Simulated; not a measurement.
# C3H5F3O: trial inputs and their diagnosis

Aim: try 3 inputs for C3H5F3O as typed, read how each ends, and find what has to change.

Program: an electronic-structure code, Gaussian basis. Level of theory: the settings change from run to run. These are calculated values, not measurements.

### Step 1. The geometry

An earlier PBE0-D4 in a triple-zeta def2 set relaxation fixed the geometry.

SMILES `FCOC(F)CF`, 12 atoms, charge 0, spin multiplicity 1.

Atoms are counted from 1 here; the program's logs count them from 0.

Bond lengths: F1–C2 1.373 Å, C2–O3 1.382 Å, C2–H8 1.094 Å, C2–H9 1.090 Å, O3–C4 1.384 Å, C4–F5 1.375 Å, C4–C6 1.507 Å, C4–H10 1.095 Å, C6–F7 1.372 Å, C6–H11 1.093 Å, C6–H12 1.093 Å. Angles: F1–C2–O3 110.3°, F1–C2–H8 107.5°, F1–C2–H9 108.4°, O3–C2–H8 111.7°, O3–C2–H9 106.9°, H8–C2–H9 112.0°, C2–O3–C4 115.0°, O3–C4–F5 109.7°, O3–C4–C6 106.9°, O3–C4–H10 112.0°, F5–C4–C6 109.7°, F5–C4–H10 106.7°, C6–C4–H10 111.8°, C4–C6–F7 109.5°, C4–C6–H11 109.4°, C4–C6–H12 109.5°, F7–C6–H11 109.2°, F7–C6–H12 109.2° and more.

### Step 2. Try 1

in.yaml reads:

```yaml
crystal:
  periodic: [false, false, false]
  atoms:
    - {symbol: F, position_ang: [-1.732568, -0.138598, -1.751116]}
    - {symbol: C, position_ang: [-0.390655, 0.193570, -1.825431]}
    - {symbol: O, position_ang: [0.253331, -0.275637, -0.733927]}
    - {symbol: C, position_ang: [-0.021422, 0.262965, 0.485857]}
    - {symbol: F, position_ang: [0.626769, 1.488730, 0.526920]}
    - {symbol: C, position_ang: [0.533598, -0.669947, 1.540726]}
    - {symbol: F, position_ang: [0.288878, -0.147623, 2.782776]}
    - {symbol: H, position_ang: [-0.350400, 1.311467, -1.759897]}
    - {symbol: H, position_ang: [0.024087, -0.201761, -2.707127]}
    - {symbol: H, position_ang: [-1.014547, 0.449742, 0.688908]}
    - {symbol: H, position_ang: [0.161419, -1.641236, 1.471092]}
    - {symbol: H, position_ang: [1.678025, -0.722092, 1.406220]}
basis:
  gaussian: {orbitals: def2-SVP, final_grid: {core_spheres: 1, valence_spheres: 1, degree: 5}}
magnetization: {spin_polarized: true, initial_magnetization: 0}
hamiltonian: {xc: {name: PBE}}
output: {forces: true}
```

Run with:

```bash
$ dft run in.yaml --threads 4 --pin off --events-out ev --progress --plain --max-ram 11315MiB
```

The log of the run, shortened:

```text
Functional definition: PBE
  name "PBE"
  cite "Perdew, Burke & Ernzerhof, Phys. Rev. Lett. 77, 3865 (1996) doi:10.1103/PhysRevLett.77.3865"
  parent pbe
[...]
1351 factors; their error is unknown
[...]
mean field -13318.55374027 eV, -489.4478223151 hartree, gradient 7.4e-5 eV, S^2 0.000000; 0 other end points of the search recorded, 0 dependent functions left out
[...]
reference -13318.55381662 eV, -489.4478251209 hartree; 29, 29 occupied and 94, 94 virtual orbitals, 1351 factors
Total energy: -13318.55381662 eV, -489.4478251209 hartree
Atom 0 at    -1.732568    -0.138598    -1.751116 Å, force     7.042826     2.049152     0.966063 eV/Å
Atom 1 at    -0.390655     0.193570    -1.825431 Å, force     1.959310    -1.085987     2.905192 eV/Å
Atom 2 at     0.253331    -0.275637    -0.733927 Å, force    -8.202647     7.118044     2.435163 eV/Å
Atom 3 at    -0.021422     0.262965     0.485857 Å, force     8.910170    -2.576437     1.929277 eV/Å
Atom 4 at     0.626769     1.488730     0.526920 Å, force    -3.054348    -9.505349    -0.221632 eV/Å
Atom 5 at     0.533598    -0.669947     1.540726 Å, force     1.807455    10.705389    -9.069560 eV/Å
Atom 6 at     0.288878    -0.147623     2.782776 Å, force    -1.668231    -1.520817    -1.689234 eV/Å
Atom 7 at    -0.350400     1.311467    -1.759897 Å, force    -1.384909    -5.804512    -0.751932 eV/Å
Atom 8 at     0.024087    -0.201761    -2.707127 Å, force    -2.823855     1.546493     5.517566 eV/Å
Atom 9 at    -1.014547     0.449742     0.688908 Å, force     1.794422    -0.564746    -1.962372 eV/Å
Atom 10 at     0.161419    -1.641236     1.471092 Å, force     0.460557    -0.468024    -1.036346 eV/Å
Atom 11 at     1.678025    -0.722092     1.406220 Å, force    -4.840751     0.106795     0.977815 eV/Å
Dipole moment:     0.071119    -0.158203    -0.246776 e Å
```

Wall time 0.8 s (4 threads of Arm Neoverse V2, shared host).

Diagnosis: The run converged, but a converged run isn't a right one. The integration grid is far too coarse. Its coordinates are also moved off the relaxed structure (shortest distance 1.03 Å, against 1.09 Å), and have to be restored too. Its energy carries the error of the grid. To mend it, drop final_grid and take the default grid.

### Step 3. Try 2

in.yaml reads:

```yaml
crystal:
  periodic: [false, false, false]
  atoms:
    - {symbol: F, position_ang: [-1.734757, -0.139378, -1.770542]}
    - {symbol: C, position_ang: [-0.413073, 0.232187, -1.805775]}
    - {symbol: O, position_ang: [0.269677, -0.324450, -0.741063]}
    - {symbol: C, position_ang: [0.019109, 0.264598, 0.485759]}
    - {symbol: F, position_ang: [0.650256, 1.484943, 0.550571]}
    - {symbol: C, position_ang: [0.583314, -0.655105, 1.537286]}
    - {symbol: F, position_ang: [0.294368, -0.157837, 2.783017]}
    - {symbol: H, position_ang: [-0.377833, 1.325237, -1.782845]}
    - {symbol: H, position_ang: [0.033745, -0.171557, -2.714184]}
    - {symbol: H, position_ang: [-1.048712, 0.453954, 0.640265]}
    - {symbol: H, position_ang: [0.132693, -1.644906, 1.432423]}
    - {symbol: H, position_ang: [1.668110, -0.722785, 1.419188]}
basis:
  gaussian: {orbitals: cc-pVTZ-rifit}
hamiltonian: {xc: {name: r2SCAN50}, dispersion: d3bj}
output: {forces: true}
```

Same command.

The log of the run, shortened:

```text
Warning: the engine holds no damping parameters fitted to this dispersion correction and functional, so the run takes those fitted to r2scan50 beside the three-body term, which d3bj leaves out (hamiltonian.dispersion, under Limitations)
Functional definition: r2SCAN50
  name "r2SCAN50"
  cite "Bursch, Neugebauer, Ehlert & Grimme, J. Chem. Phys. 156, 134105 (2022) doi:10.1063/5.0086040"
  cite "Furness, Kaplan, Ning, Perdew & Sun, J. Phys. Chem. Lett. 11, 8208 (2020) doi:10.1021/acs.jpclett.0c02405"
  cite "Furness, Kaplan, Ning, Perdew & Sun, J. Phys. Chem. Lett. 11, 9248 (2020) doi:10.1021/acs.jpclett.0c03077"
  parent r2scan
[...]
1996 factors; their error is unknown
[...]
mean field -13350.46658110 eV, -490.6205975841 hartree, gradient 2.5e-5 eV, S^2 0.000000; 0 other end points of the search recorded, 0 dependent functions left out
[...]
reference -13350.46658280 eV, -490.6205976467 hartree; 29, 29 occupied and 688, 688 virtual orbitals, 1996 factors
[...]
Atom 1 at    -0.413073     0.232187    -1.805775 Å, force    -2.917656    -1.343933     1.061125 eV/Å
Atom 2 at     0.269677    -0.324450    -0.741063 Å, force    -1.009171     1.117760     0.331018 eV/Å
Atom 3 at     0.019109     0.264598     0.485759 Å, force     2.001212     2.581557    -0.728623 eV/Å
Atom 4 at     0.650256     1.484943     0.550571 Å, force    -1.958403    -3.652646    -0.201013 eV/Å
Atom 5 at     0.583314    -0.655105     1.537286 Å, force    -0.898531     1.423737     2.736934 eV/Å
Atom 6 at     0.294368    -0.157837     2.783017 Å, force     0.830013    -1.394982    -3.729162 eV/Å
Atom 7 at    -0.377833     1.325237    -1.782845 Å, force     0.052515    -0.641854     0.035422 eV/Å
Atom 8 at     0.033745    -0.171557    -2.714184 Å, force    -0.269363     0.269019     0.576452 eV/Å
Atom 9 at    -1.048712     0.453954     0.640265 Å, force     0.586662    -0.243614    -0.133208 eV/Å
Atom 10 at     0.132693    -1.644906     1.432423 Å, force     0.263753     0.621151    -0.002194 eV/Å
Atom 11 at     1.668110    -0.722785     1.419188 Å, force    -0.705418     0.081854     0.013303 eV/Å
Dipole moment:     0.036066    -0.073094    -0.195923 e Å
```

Run time: 21 s. Hardware: 4 threads of Arm Neoverse V2, shared host; peak memory 2.8 GiB.

What is wrong: It ended without an error, which proves nothing about the input. The set cc-pVTZ-rifit is made for fitting, not for orbitals. Its energy is that of an unsuitable basis. To mend it, name an orbital basis such as cc-pVTZ, and keep the fitting set for the fitting key.

### Step 4. Try 3

in.yaml reads:

```yaml
crystal:
  periodic: [false, false, false]
  atoms:
    - {symbol: F, position_ang: [-3.755569, -0.722347, -4.077419]}
    - {symbol: C, position_ang: [-1.305354, 0.245558, -3.529871]}
    - {symbol: O, position_ang: [0.247939, -0.906709, -1.743943]}
    - {symbol: C, position_ang: [0.134481, 0.490226, 0.546251]}
    - {symbol: F, position_ang: [1.159690, 2.816278, 1.160954]}
    - {symbol: C, position_ang: [1.021863, -1.043476, 3.261222]}
    - {symbol: F, position_ang: [0.606966, -0.138808, 5.092965]}
    - {symbol: H, position_ang: [-0.543398, 2.827238, -3.985009]}
    - {symbol: H, position_ang: [-0.189437, -0.695687, -6.447110]}
    - {symbol: H, position_ang: [-2.119307, 0.699207, 1.276399]}
    - {symbol: H, position_ang: [0.368630, -3.334622, 2.925551]}
    - {symbol: H, position_ang: [3.728858, -0.929241, 3.191816]}
basis:
  gaussian: {orbitals: def2-mTZVPP, fitting: {mean_field: cc-pVTZ-jkfit}}
total_charge: 1
magnetization: {spin_polarized: true, initial_magnetization: 1}
hamiltonian: {xc: {name: PBE0-DH}}
```

Same command.

The log of the run:

```text
Functional definition: PBE0-DH
  name "PBE0-DH"
  cite "Brémond & Adamo, J. Chem. Phys. 135, 024106 (2011) doi:10.1063/1.3604569"
  cite "Perdew, Burke & Ernzerhof, Phys. Rev. Lett. 77, 3865 (1996) doi:10.1103/PhysRevLett.77.3865"
  parameter a = 1/2
  parameter c = 1/8
  exchange = (1 - a)*pbe_x + a*exact_x
  correlation = (1 - c)*pbe_c + c*(mp2_os + mp2_ss)
703 factors; integrals over basis functions are off by at most 3.0e-1 eV
mean field evaluation 1: about -13244.1285 eV, gradient 9.9e1 eV
mean field evaluation 2: about -13244.1297 eV, gradient 9.9e1 eV
mean field evaluation 4: about -13079.6841 eV, gradient 1.4e2 eV
mean field evaluation 8: about -13301.1555 eV, gradient 1.7e1 eV
mean field evaluation 16: about -13320.2599 eV, gradient 2.5e0 eV
mean field evaluation 32: about -13320.7981 eV, gradient 1.7e-3 eV
mean field evaluation 64: about -13288.1302 eV, gradient 5.9e1 eV
mean field evaluation 96: about -13320.8476 eV, gradient 1.8e-1 eV
mean field evaluation 128: about -13320.6851 eV, gradient 1.1e-1 eV
mean field evaluation 160: about -13319.3785 eV, gradient 1.2e1 eV
mean field evaluation 192: about -13320.8474 eV, gradient 2.4e-2 eV
Error: SIGTERM received: run cancelled behind 211 evaluations of the mean field
```

It took 91 s on 4 threads of Arm Neoverse V2, shared host.

What is wrong: Time ran out. The geometry is stretched to more than twice its size. The shortest distance is 2.08 Å (C6–F7), against 1.09 Å in the relaxed molecule. It also asks for charge 1 and multiplicity 2, another species or state than the molecule above. Its coordinates are also moved off the relaxed structure (shortest distance 2.08 Å, against 1.09 Å), and have to be restored too. To mend it, use the relaxed coordinates, and set charge and spin to those of the species named.

### Step 5. Summary

```
try                   level      ended                                                        cause   time
  1            PBE/def2-SVP  converged                       the integration grid is far too coarse  0.8 s
  2  r2SCAN50/cc-pVTZ-rifit  converged  the set cc-pVTZ-rifit is made for fitting, not for orbitals   21 s
  3     PBE0-DH/def2-mTZVPP    timeout        the geometry is stretched to more than twice its size   91 s
```

2 converged, 1 timeout. The dangerous case is the input that converges on a wrong geometry, charge, spin, basis or grid: often only a look at the input shows it.
